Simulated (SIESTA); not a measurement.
# MnIr under changes of volume

One of the cells (13.264 Å³/atom); the others are scaled copies at fixed shape and fractional positions:

```xyz
2
Lattice="2.7076 0.0000 0.0000 0.0000 2.7076 0.0000 0.0000 0.0000 3.6185" Properties=species:S:1:pos:R:3 pbc="T T T"
Ir    0.0000    0.0000    0.0000
Mn    1.3538    1.3538    1.8093
```

- Program: SIESTA 5.4.2
- Functional: LDA
- Potentials or basis: PseudoDojo 0.4 standard (LDA files)
- Basis: DZP (energy shift 0.003 Ry; two zetas on semicore shells)
- Grid cutoff: 800 Ry
- Energy shift: 0.003 Ry
- k mesh: 8 × 8 × 5
- Occupations: fermi-dirac, width 0.05 eV
- Spin: collinear spin, ferromagnetic start
- Starting moments: [0.6, 4.0] μB

```csv
volume (Å³/atom),energy over the lowest point (meV/atom),pressure (GPa),moment (μB per cell)
12.723,0.00,-13.0,1.02
12.993,26.63,-18.5,1.12
13.264,?,?,?
13.535,105.36,-27.5,1.29
13.805,155.11,-30.9,1.39
```

What does the run at 13.264 Å³/atom give?

Energy over the lowest point 62.16 meV/atom; pressure -23.2 GPa; moment 1.20 μB per cell.

Worked out: A Birch-Murnaghan fit of order 2 (a polynomial in V^(-2/3)) to the other rows has no minimum within the range. It gives 62.13 meV/atom at 13.264 Å³/atom, against the run's 62.16, and -dE/dV = -23.3 GPa, against -23.2. A straight line through the other rows of the moment, of slope 0.336 μB per Å³/atom, gives 1.20 μB, against the run's 1.20.

Energies are extrapolated to zero smearing.

Caveats: short orbitals over semicore shells can move pressures by several GPa; the basis of atomic orbitals isn't converged, which shifts pressures, moduli and gaps; the moment fell far below its start of 4 μB, so a state of higher moment may lie lower in energy (some runs); the cell as given lies far from equilibrium (some runs).

Cost: 4 of the runs behind this (LDA single point; inputs of 2 atoms) took 3.1 to 3.6 min of wall time each, on one thread of Arm Neoverse V1. Launch command of the longest: `siesta MnIr.fdf > MnIr.out 2>&1`. The hosts were shared with other jobs, which can slow a run.
